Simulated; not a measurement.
## CaI: the effect of target pressure

CaI:

```
I Ca
1.0
     4.14682    0.00000    0.00000
    -2.07341    3.59125    0.00000
     0.00000    0.00000    4.57623
I Ca
1 1
Cartesian
  2.0734 1.1971 0.0000
  0.0000 0.0000 2.2881
```

The cell comes from a database or a generator and needn't be the stable form of this composition.

Alike in all runs:

- Program: an electronic-structure code
- Task: relaxation of cell and atoms
- Functional: PBEsol
- Potentials or basis: built-in PAW
- Cutoff: 420 eV (not typed: the program's choice for these potentials)
- k mesh: 7 × 7 × 6
- Occupations: fermi-dirac, width 0.05 eV
- Spin: no spin polarisation

Each run relaxes the cell or the atoms first.

| target pressure | relaxed volume (Å³/atom) |
| --- | --- |
| 0 GPa | 31.53 |
| 2 GPa | 29.61 |
| 5 GPa | 27.66 |
| 10 GPa | 25.49 |
| 20 GPa | 22.79 |
| 30 GPa | ? |

**Question.** What does the run with target pressure 30 GPa give?

**Answer.** Relaxed volume 21.03 Å³/atom.

Worked out: In Murnaghan's law V^(-B') rises as a straight line in P. The other rows fit best with B' = 4.2, V0 = 31.50 Å³/atom and B0 = 29 GPa, which gives 21.14 Å³/atom at 30 GPa, against the run's 21.03.

Caveats: the plane-wave basis is chosen anew once the cell has moved, so the energies of steps on either side of that aren't comparable; an odd number of electrons without spin polarisation forces a metal; a magnetic or distorted state may lie lower; the PAW data sets come from PBE, with cores solved anew for the run's functional, which leaves a small shift of forces and pressure; the volume moved by over 15 % (some runs).

Cost: 6 timed runs behind this (PBEsol cell relaxation; inputs of 2 atoms) took 10 to 14 s of wall time each (median 13 s), on 2 threads of Intel Xeon Platinum 8259CL (Skylake/Cascade Lake). Launch command: `dft run input.yaml --threads 2 --pin off --max-ram 5632MiB --backend cpu --events-out ev --progress --plain --runs-dir out`. The hosts were shared, and the program was a development build.
